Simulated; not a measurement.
# Cs4BH: what a guessed cell relaxes into, part 3 of 3

Aim: relax a trial structure of Cs4BH and see where it ends.

DFT PBE, scalar-relativistic, plane waves, PAW. The steps go on from the part before.

## (4) The same system, input altered

Input file input.yaml:

```yaml
crystal:
  lattice:
    - [0.0, 5.9898394106, 5.9898394106]
    - [5.9898394106, 0.0, 5.9898394106]
    - [5.9898394106, 5.9898394106, 0.0]
  atoms:
    - { symbol: Cs, position: [0.6247982972, 0.1256051084, 0.6247982972] }
    - { symbol: Cs, position: [0.6247982972, 0.6247982972, 0.1256051084] }
    - { symbol: Cs, position: [0.6247982972, 0.6247982972, 0.6247982972] }
    - { symbol: Cs, position: [0.1256051084, 0.6247982972, 0.6247982972] }
    - { symbol: B, position: [0.0, 0.0, 0.0] }
    - { symbol: H, position: [0.25, 0.25, 0.25] }
basis:
  ecutwfc: "40 Ry/bohr"
kpoints:
  mp_grid: { grid: [8, 8, 8] }
hamiltonian:
  xc: pbe
scf:
  occupations: { method: gaussian, width: 0.1 }
  max_iter: 50
output:
  forces: true
  eigenvalues: true
  stress: true
```

The run is started by

```console
$ dft run input.yaml --threads 1 --pin off --max-ram 2048MiB --backend cpu --events-out ev --progress --plain --runs-dir out
```

The log of the run:

```text
Error: YAML parse error: error: line 14 column 12: unknown unit factor `Ry/bohr`
  --> <input>:14:12
   |
12 |     - { symbol: H, position: [0.25, 0.25, 0.25] }
13 | basis:
14 |   ecutwfc: "40 Ry/bohr"
   |            ^ unknown unit factor `Ry/bohr`
15 | kpoints:
16 |   mp_grid: { grid: [8, 8, 8] }
   |
```

Run time: 0.02 s. Hardware: 1 thread of Arm Neoverse V1, shared host; peak memory 0.021 GiB.

## (5) Diagnosis

Nothing was computed: the input was turned down at the start. Its message: «line 14 column 12: unknown unit factor `Ry/bohr`»

Look at the input: basis.ecutwfc is 40 Ry/bohr. A slip in the unit of the value.

The cure: set basis.ecutwfc to 420.

## (6) Relaxing again on a mesh for the new cell

Input file input.yaml:

```yaml
crystal:
  lattice:
    - [0.0, 5.9898394106, 5.9898394106]
    - [5.9898394106, 0.0, 5.9898394106]
    - [5.9898394106, 5.9898394106, 0.0]
  atoms:
    - { symbol: Cs, position: [0.6247982972, 0.1256051084, 0.6247982972] }
    - { symbol: Cs, position: [0.6247982972, 0.6247982972, 0.1256051084] }
    - { symbol: Cs, position: [0.6247982972, 0.6247982972, 0.6247982972] }
    - { symbol: Cs, position: [0.1256051084, 0.6247982972, 0.6247982972] }
    - { symbol: B, position: [0.0, 0.0, 0.0] }
    - { symbol: H, position: [0.25, 0.25, 0.25] }
basis:
  ecutwfc: 420
kpoints:
  mp_grid: { grid: [6, 6, 6] }
hamiltonian:
  xc: pbe
scf:
  occupations: { method: gaussian, width: 0.1 }
output:
  forces: true
  stress: true
  eigenvalues: true
  write_density: true
  write_potential: true
  elf: true
  volumetric_format: npy
relax:
  adjacent_minimum: "off"
  f_tol: 0.01
  max_steps: 80
  cell: { stress_tol: 0.05 }
```

The run is started by

```console
$ dft run input.yaml --threads 1 --pin off --max-ram 2048MiB --backend cpu --events-out ev --progress --plain --runs-dir out
```

The log of the run:

```text
Warning: RAYON_NUM_THREADS=1 ignored (pool sized by the plan → 1); use --threads N
[... 10 set-up lines as earlier in the session ...]
Crystal: 6 atoms, lattice volume = 429.809 Å³
Basis set: ecut = 420 eV, 8393 PW (Γ), exchange–correlation on 120×120×120 points (8 copies of the dense FFT grid, shifted against one another)
Bands: 26, of which v1, the nominal top of the filled ones, is band 20 counted from 1 (19 counted from 0)
[... 1 set-up line as earlier in the session ...]
Space group: F-43m (ITA 216), of the structure as read, at distance tolerance 7.5e-5 Å
k-points: 16 of 216 (time reversal used)
[... 10 set-up lines as earlier in the session ...]
SCF iter   1: F=—  HF=-22847.332023 eV  |F-HF|=—  |Δ(HF+E_count)|=         —  Δρ=1.03e-2  dr2=2.36e0  ethr=1.77e-3  ⟨swp⟩=13.9  Hψ=2781  notcnv=0
preconditioner: auto → LDOS  [metal: Δε(μ)=0.003 eV  Ē_g=1.520 eV  σ=0.100 eV  W_gap=0.02  n_scr=58 (ndim 8)  ℏωp=4.4 eV  f_vac=0.038  D(μ)=21.91/eV (n_scr^D=180)  β→1.0]
SCF iter   2: F=—  HF=-22847.101055 eV  |F-HF|=—  |Δ(HF+E_count)|=   2.31e-1  Δρ=3.55e-3  dr2=1.75e-1  ethr=1.77e-3  ⟨swp⟩=3.4  Hψ=732  notcnv=0  defer=3
SCF iter   3: F=—  HF=-22847.139340 eV  |F-HF|=—  |Δ(HF+E_count)|=   3.83e-2  Δρ=2.79e-3  dr2=1.62e-1  ethr=4.37e-4  ⟨swp⟩=2.4  Hψ=640  notcnv=0  defer=3
SCF iter   4: F=—  HF=-22847.130982 eV  |F-HF|=—  |Δ(HF+E_count)|=   8.36e-3  Δρ=1.40e-3  dr2=3.44e-2  ethr=4.05e-4  ⟨swp⟩=1.7  Hψ=432  notcnv=0  defer=3
SCF iter   5: F=—  HF=-22847.132089 eV  |F-HF|=—  |Δ(HF+E_count)|=   1.11e-3  Δρ=4.60e-4  dr2=3.12e-3  ethr=8.59e-5  ⟨swp⟩=2.0  Hψ=495  notcnv=0  defer=3
SCF iter   6: F=—  HF=-22847.132788 eV  |F-HF|=—  |Δ(HF+E_count)|=   7.00e-4  Δρ=2.06e-4  dr2=5.04e-4  ethr=7.80e-6  ⟨swp⟩=2.5  Hψ=820  notcnv=0
SCF iter   7: F=—  HF=-22847.132930 eV  |F-HF|=—  |Δ(HF+E_count)|=   1.41e-4  Δρ=8.26e-5  dr2=5.38e-5  ethr=1.26e-6  ⟨swp⟩=2.4  Hψ=703  notcnv=0
SCF iter   8: F=—  HF=-22847.133043 eV  |F-HF|=—  |Δ(HF+E_count)|=   1.13e-4  Δρ=1.34e-5  dr2=1.89e-6  ethr=1.34e-7  ⟨swp⟩=2.0  Hψ=747  notcnv=0
SCF iter   9: F=—  HF=-22847.133045 eV  |F-HF|=—  |Δ(HF+E_count)|=   2.17e-6  Δρ=4.08e-6  dr2=1.39e-7  ethr=4.73e-9  ⟨swp⟩=2.8  Hψ=791  notcnv=0
SCF iter  10: F=-22847.133045 eV  HF=-22847.133045 eV  |F-HF|=1.00e-8  |Δ(HF+E_count)|=   2.19e-7  Δρ=1.50e-6  dr2=2.57e-8  ethr=2.50e-10  ⟨swp⟩=16.9  Hψ=3465  notcnv=0
SCF 1 converged in 10 iterations: F = -22847.133045 eV  dr2 = 2.57e-8
relax step   1: F+E_penalty+E_count = -22847.13304520 eV  Δ(F+E_penalty+E_count) = +0.000e0 eV  max|allowed force component| = 6.050e-5 eV/Å  Δτ_max = 0.0000 Å  P = +0.006 GPa  Ω = 429.809 Å³  (10 SCF iters, dr2 threshold 1.00e-7 eV, accepted)
[... 1 set-up line as earlier in the session ...]
Initial wavefunctions: pseudopotential atomic-orbital guess (no wavefunctions were taken with the density)
iter 1 solved again at ethr=8.39e-5 eV; its pass at ethr=3.10e-3 eV (dr2=3.36e-2 eV) is discarded
SCF iter   1: F=—  HF=-22847.132896 eV  |F-HF|=—  |Δ(HF+E_count)|=         —  Δρ=6.94e-6  dr2=3.59e-7  ethr=8.39e-5  ⟨swp⟩=3.2  Hψ=3560  notcnv=0
eigensolver tolerance schedule: the retry pair's looser diagonalisation over-reported the residual by 93447.41 of it (diagonalisation noise at an unbounded share of the residual, at the tolerance the schedule requests for it); recorded, not acted on — ethr = c·dr2/N_el stays at c = 1.0e-1
preconditioner: auto → Kerker (q_TF=auto, 1.837 Å⁻¹)  [metal: Δε(μ)=0.009 eV  Ē_g=1.361 eV  σ=0.100 eV  W_gap=0.05  n_scr=58 (ndim 8)  ℏωp=4.4 eV  f_vac=0.000  D(μ)=20.41/eV (n_scr^D=168)]
SCF iter   2: F=—  HF=-22847.133045 eV  |F-HF|=—  |Δ(HF+E_count)|=   1.49e-4  Δρ=4.50e-6  dr2=1.32e-7  ethr=8.98e-10  ⟨swp⟩=4.9  Hψ=1207  notcnv=0
SCF iter   3: F=—  HF=-22847.133045 eV  |F-HF|=—  |Δ(HF+E_count)|=   1.19e-8  Δρ=2.68e-6  dr2=4.52e-8  ethr=3.31e-10  ⟨swp⟩=1.8  Hψ=443  notcnv=0
SCF iter   4: F=—  HF=-22847.133045 eV  |F-HF|=—  |Δ(HF+E_count)|=  2.69e-10  Δρ=9.01e-7  dr2=7.34e-9  ethr=1.13e-10  ⟨swp⟩=2.0  Hψ=489  notcnv=0
SCF iter   5: F=—  HF=-22847.133045 eV  |F-HF|=—  |Δ(HF+E_count)|=   3.19e-9  Δρ=6.18e-7  dr2=3.99e-9  ethr=1.84e-11  ⟨swp⟩=2.8  Hψ=777  notcnv=0
SCF iter   6: F=—  HF=-22847.133045 eV  |F-HF|=—  |Δ(HF+E_count)|=  5.09e-11  Δρ=5.92e-7  dr2=2.47e-9  ethr=9.97e-12  ⟨swp⟩=2.0  Hψ=463  notcnv=0
SCF iter   7: F=—  HF=-22847.133045 eV  |F-HF|=—  |Δ(HF+E_count)|=  2.44e-10  Δρ=2.94e-7  dr2=4.87e-10  ethr=6.18e-12  ⟨swp⟩=2.0  Hψ=499  notcnv=0
SCF iter   8: F=-22847.133045 eV  HF=-22847.133045 eV  |F-HF|=0.00e0  |Δ(HF+E_count)|=  4.73e-11  Δρ=5.69e-8  dr2=2.35e-11  ethr=1.00e-12  ⟨swp⟩=8.1  Hψ=2606  notcnv=0
SCF 2 converged in 8 iterations: F = -22847.133045 eV  dr2 = 2.35e-11
relax step   2: F+E_penalty+E_count = -22847.13304521 eV  Δ(F+E_penalty+E_count) = -8.848e-9 eV  max|allowed force component| = 5.334e-5 eV/Å  Δτ_max = 0.0000 Å  P = +0.006 GPa  Ω = 429.809 Å³  stress off target by 5.62e-3 GPa  SCF on the basis re-selected at this cell (its energy is not comparable with the rows above)  (8 SCF iters)
basis re-selected at this cell: Δ(F+E_penalty+E_count) = -8.848e-9 eV, ΔP = +0.000 GPa vs the last step (what re-selecting the basis moved, of the pressure what is left beyond the Pulay correction that the steps carried, after the strain that the cell walked since its last selection, with what the two solves' SCF thresholds leave and, on support functions, any second-order correction that the steps lacked; it is no measure of the basis error at this ecutwfc). This SCF's stress stands 5.62e-3 GPa from its target on what of the cell is left free (relax.cell.stress_tol is 5.00e-2 GPa) and its largest allowed force component is 5.33e-5 eV/Å (relax.f_tol is 1.00e-2 eV/Å): within both
SCF converged after 8 iterations
Free energy (F): -22847.133045 eV
Harris-Foulkes:  -22847.133045 eV  (|F-HF|=0.00e0)
Internal energy: -22847.031014 eV  (E = F + TS)
E sigma→0 (E₀):  -22847.082030 eV
Entropy (-TS):   -0.102031 eV (-17.005 meV/atom)
Fermi energy:    2.383730 eV
--- Per-component energies (eV) ---
  E_band       = -375.334044
  E_kinetic    = 610.010979
  E_local      = -1731.869845  (includes V_loc(G=0)·N_el)
  E_nonlocal   = 138.393242
  E_hartree    = 617.871939
  E_xc         = -727.734877
  E_vxc        = -541.399978  (∫ρ·V_xc dr)
  E_paw        = -20345.808349  (= ΣΔE_a)
  E_vpaw       = -86.211284  (= ΣTr[D̂ρ^β])
  E_aug_tail   = -0.000967  (compensation charges beyond the density's cutoff)
  E_ewald      = -1407.893136
  E_smearing   = -0.102031  (= −TS)
  E_closure    = 0.000000  (closes the sum)
  Σ components = -22847.133045   (vs F -22847.133045, Δ=0.00e0)
--- Forces (eV/Å), atoms counted from 1 ---
  atom   1  Cs    -0.00005334     0.00005334    -0.00005334
  atom   2  Cs    -0.00005334    -0.00005334     0.00005334
  atom   3  Cs     0.00005334     0.00005334     0.00005334
  atom   4  Cs     0.00005334    -0.00005334    -0.00005334
  atom   5  B     -0.00000000     0.00000000     0.00000000
  atom   6  H     -0.00000000     0.00000000     0.00000000
  max |Σ_I F_I| component: 5.10e-17 eV/Å
--- Stress (GPa, compression-positive) ---
        0.005619      -0.000000      -0.000000
       -0.000000       0.005619       0.000000
       -0.000000       0.000000       0.005619
  P = ⅓ Tr σ = 0.0056 GPa (0.056 kbar)
--- Band table (eV; the first three rows and the last of 16) ---
  k-point 0: bands = ["-21.8445", "-21.7420", "-21.7420", "-21.7420", "-9.3553", "-8.8561", "-8.8561", "-8.8561", "-8.6993", "-8.6993", "-8.3437", "-8.3437", "-8.3437", "-8.2536", "-8.2536", "-8.2536", "-2.7861", "0.9113", "1.5888", "2.3543", "2.3543", "2.3543", "3.0151", "3.0151", "3.0151", "3.3772"]
  k-point 1: bands = ["-21.8395", "-21.7472", "-21.7420", "-21.7420", "-9.3158", "-8.8460", "-8.8378", "-8.8378", "-8.6896", "-8.6896", "-8.3692", "-8.3692", "-8.3436", "-8.3201", "-8.2610", "-8.2610", "-2.7817", "0.9842", "1.6331", "2.3762", "2.3762", "2.3877", "3.0488", "3.1052", "3.1052", "3.3566"]
  k-point 2: bands = ["-21.8274", "-21.7597", "-21.7421", "-21.7421", "-9.2267", "-8.8035", "-8.8035", "-8.8009", "-8.6471", "-8.6471", "-8.4878", "-8.4477", "-8.4477", "-8.3436", "-8.2690", "-8.2690", "-2.7733", "1.1337", "1.6925", "2.4221", "2.4221", "2.4538", "3.2549", "3.3051", "3.3051", "3.4697"]
  k-point 15: bands = ["-21.7952", "-21.7924", "-21.7421", "-21.7421", "-8.9775", "-8.9641", "-8.7062", "-8.7049", "-8.6008", "-8.5911", "-8.5816", "-8.5761", "-8.4532", "-8.4523", "-8.3236", "-8.3235", "-2.7647", "1.3142", "2.0520", "2.1761", "2.4689", "2.7359", "2.9868", "3.7180", "3.8681", "3.8785"]
--- Relaxed structure (1 steps of the walk, 1 accepted, 1 SCFs on fresh bases) ---
  F+E_penalty+E_count = -22847.13304521 eV   max|allowed force component| = 5.334e-5 eV/Å   (the final SCF, on the basis selected at the relaxed cell)
  cell:  # Å, volume = 429.8090 Å³
    - [0.0, 5.9898394106, 5.9898394106]
    - [5.9898394106, 0.0, 5.9898394106]
    - [5.9898394106, 5.9898394106, 0.0]
  atoms:
    - { symbol: Cs, position: [0.6247982972, 0.12560510839999994, 0.6247982972] }
    - { symbol: Cs, position: [0.6247982972, 0.6247982972, 0.12560510839999994] }
    - { symbol: Cs, position: [0.6247982972, 0.6247982972, 0.6247982972] }
    - { symbol: Cs, position: [0.12560510839999994, 0.6247982972, 0.6247982972] }
    - { symbol: B, position: [0.0, 0.0, 0.0] }
    - { symbol: H, position: [0.25, 0.25, 0.25] }
```

It took 48 s on 1 thread of Arm Neoverse V1, shared host; peak memory 0.59 GiB.

Relaxation path:

```
step  E - E(step 1) (eV/cell)  largest force component (eV/Å)  pressure (GPa)  volume (Å³)
   1                   0.0000                          0.0001            0.01       429.81
   2                   0.0000                          0.0001            0.01       429.81
```

Step 1 is the start. Step 2 repeats the geometry before it on a plane-wave basis chosen anew for that cell, so its energy need not be comparable with the rows above.

Lengths and angles in the start's conventional setting:

|  | before | after | change |
| --- | --- | --- | --- |
| a (Å) | 11.980 | 11.980 | 0.0 % |
| b (Å) | 11.980 | 11.980 | 0.0 % |
| c (Å) | 11.980 | 11.980 | 0.0 % |
| volume (Å³/atom) | 71.63 | 71.63 | 0.0 % |
| shortest distance (Å) | 4.229 | 4.229 | 0.0 % |
| space group (0.01 Å) | F-43m | F-43m | same |

Forces and stress were held to the start's 24 operations: a distortion of lower symmetry was not tested.

The maps below are laid out on this run's own conventional cell (a, b, c = 11.980, 11.980, 11.980 Å).

Density in a lattice plane of the grid's cell (edges 11.98 and 11.98 Å, at 0.125 of the third edge), which holds Cs.

Values in e/Å³, 12 rows by 12 columns:
```
0.03 0.01 0.01 0.01 0.01 0.01 0.09 1.14 1.15 0.08 0.01 0.02
0.01 0.01 0.01 0.01 0.01 0.01 0.08 1.15 1.14 0.09 0.02 0.01
0.01 0.01 0.01 0.02 0.01 0.01 0.01 0.08 0.09 0.03 0.09 0.08
0.08 0.01 0.01 0.01 0.01 0.01 0.01 0.01 0.02 0.09 1.14 1.15
0.09 0.01 0.01 0.01 0.01 0.01 0.03 0.02 0.01 0.08 1.15 1.14
0.04 0.09 0.08 0.01 0.01 0.03 0.06 0.03 0.01 0.01 0.08 0.09
0.09 1.14 1.15 0.08 0.01 0.02 0.03 0.01 0.01 0.01 0.01 0.01
0.08 1.15 1.14 0.09 0.02 0.01 0.01 0.01 0.01 0.01 0.01 0.01
0.01 0.08 0.09 0.03 0.09 0.08 0.01 0.01 0.01 0.02 0.01 0.01
0.01 0.01 0.02 0.09 1.14 1.15 0.08 0.01 0.01 0.01 0.01 0.01
0.03 0.02 0.01 0.08 1.15 1.14 0.09 0.01 0.01 0.01 0.01 0.01
0.06 0.03 0.01 0.01 0.08 0.09 0.04 0.09 0.08 0.01 0.01 0.03
```
Columns run along the first of these edges and rows up along the second, over one cell in 12 and 12 even steps from the bottom left corner. Atoms in the plane (fractional): Cs at (0.38, 0.12), Cs at (0.88, 0.62), Cs at (0.12, 0.38), Cs at (0.62, 0.88).

ELF in the same plane.

Ten even steps from '0' (0.02) to '9' (0.91):
```
653100000000179998101245
321000000000497079401233
100002321000597079401211
000037873100289996100000
000159995100013431013431
200137873000000000169998
500012320000111210497079
400000000012333210497079
100000000135654210189997
013541001246764210014531
179998101245653100000000
497079401233321000000000
597079401211100002321000
289996100000000037873100
013431013431000159995100
000000169998200137873000
111210497079500012320000
333210497079400000000012
654210189997100000000135
764210014531013541001246
```
Columns run along the first of these edges and rows up along the second, over one cell in 24 and 20 even steps from the bottom left corner. Atoms in the plane (fractional): Cs at (0.38, 0.12), Cs at (0.88, 0.62), Cs at (0.12, 0.38), Cs at (0.62, 0.88).

Both are smooth fields of the valence electrons: close to the nuclei they are not physical.

Outside the cores ELF peaks at 1.00 at H; 0.89 in the shell around B, 0.9 Å from B; 0.49 between the atoms, 2.6 Å from Cs.

## (7) Outcome

The summary covers parts 1 to 3. Changes of volume or cell count from the first structure of part 1.

| quantity | value |
| --- | --- |
| symmetry at the end (tolerance 0.05 Å) | space group F-43m (No. 216) |
| conventional cell | a = 11.980 Å, b = 11.980 Å, c = 11.980 Å, α = 90.00°, β = 90.00°, γ = 90.00° |
| volume | 71.63 Å³/atom |
| energy over the elements (uncorrected; H, N, O, F and Cl as molecules) | +1.29 eV/atom |
| gap on the mesh | none (metal) |

**Reading.** The space group F-43m (No. 216) is kept, and the volume per atom grows by 91.4 % from the first guess. With a positive formation energy it can't be a ground state. No finished test with a distortion of lower symmetry is shown, so the end may be a saddle point.
